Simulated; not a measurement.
Program: an electronic-structure code.

input.yaml

```yaml
crystal:
  lattice:
    - [6.115512, 0.0, 0.0]
    - [0.0, 6.115512, 0.0]
    - [0.0, 0.0, 12.727866]
  atoms:
    - { symbol: Re, position: [0.5, 0.0, 0.25] }
    - { symbol: Re, position: [0.0, 0.0, 0.5] }
    - { symbol: H, position: [0.95632775, 0.37119231, 0.29973187] }
    - { symbol: H, position: [0.12880769, 0.95632775, 0.04973185] }
    - { symbol: H, position: [0.04367225, 0.62880769, 0.29973187] }
    - { symbol: H, position: [0.87119231, 0.04367225, 0.04973185] }
    - { symbol: H, position: [0.54367225, 0.62880771, 0.45026815] }
    - { symbol: H, position: [0.8711923, 0.54367225, 0.20026817] }
    - { symbol: H, position: [0.45632775, 0.37119228, 0.45026815] }
    - { symbol: H, position: [0.12880771, 0.45632775, 0.20026817] }
    - { symbol: "N", position: [0.0, 0.5, 0.25000002] }
    - { symbol: "N", position: [0.0, 0.0, -1.0e-08] }
    - { symbol: O, position: [0.70257187, 0.11781528, 0.16975594] }
    - { symbol: O, position: [0.88218473, 0.20257184, 0.41975594] }
    - { symbol: O, position: [0.29742814, 0.88218472, 0.16975594] }
    - { symbol: O, position: [0.61781527, 0.29742815, 0.91975593] }
    - { symbol: O, position: [0.29742816, 0.38218473, 0.08024406] }
    - { symbol: O, position: [0.61781527, 0.79742815, 0.33024407] }
    - { symbol: O, position: [0.20257185, 0.11781528, 0.58024406] }
    - { symbol: O, position: [0.38218472, 0.20257185, 0.33024407] }
    - { symbol: Re, position: [0.0, 0.5, 0.75] }
    - { symbol: Re, position: [0.5, 0.5, 0.0] }
    - { symbol: H, position: [0.45632775, 0.87119229, 0.79973182] }
    - { symbol: H, position: [0.62880771, 0.45632775, 0.54973185] }
    - { symbol: H, position: [0.54367225, 0.12880771, 0.79973182] }
    - { symbol: H, position: [0.37119229, 0.54367224, 0.54973185] }
    - { symbol: H, position: [0.04367224, 0.12880769, 0.95026814] }
    - { symbol: H, position: [0.37119229, 0.04367225, 0.70026812] }
    - { symbol: H, position: [0.95632775, 0.87119231, 0.95026814] }
    - { symbol: H, position: [0.6288077, 0.95632775, 0.70026812] }
    - { symbol: "N", position: [0.5, 0.0, 0.74999998] }
    - { symbol: "N", position: [0.5, 0.49999999, 0.5] }
    - { symbol: O, position: [0.20257185, 0.61781527, 0.66975593] }
    - { symbol: O, position: [0.38218472, 0.70257185, 0.91975593] }
    - { symbol: O, position: [0.79742815, 0.38218473, 0.66975593] }
    - { symbol: O, position: [0.11781527, 0.79742815, 0.41975594] }
    - { symbol: O, position: [0.79742815, 0.88218473, 0.58024406] }
    - { symbol: O, position: [0.11781528, 0.29742813, 0.83024406] }
    - { symbol: O, position: [0.70257184, 0.61781527, 0.08024407] }
    - { symbol: O, position: [0.88218472, 0.70257187, 0.83024407] }
basis:
  ecutwfc: 420.0
kpoints:
  mp_grid: { grid: [2, 2, 1] }
hamiltonian:
  xc: pbesol
scf:
  occupations: { method: fermi_dirac, width: 0.05 }
  lower_state_search: "off"
  max_iter: 76
md:
  timestep: -0.5
  n_steps: 25
  ensemble: nvt_langevin
  temperature: 650.0
  initial_velocities: maxwell_boltzmann
  seed: 454938
  friction: 0.02
```

Launched with:

```bash
$ dft run input.yaml --threads 2 --pin off --max-ram 5120MiB --backend cpu --events-out ev --progress --plain --runs-dir out
```

Question: What does the program answer?

Answer: The input was rejected before any iteration.

```
Error: invalid value for `md.timestep`: must be finite and > 0; got -0.5 fs
```

Run time: the PBEsol dynamics run behind this (40 atoms in its input) lasted 0.05 s of wall time on 2 threads of AMD EPYC 7571. The host was shared, so the time is rough. The program was a development build.
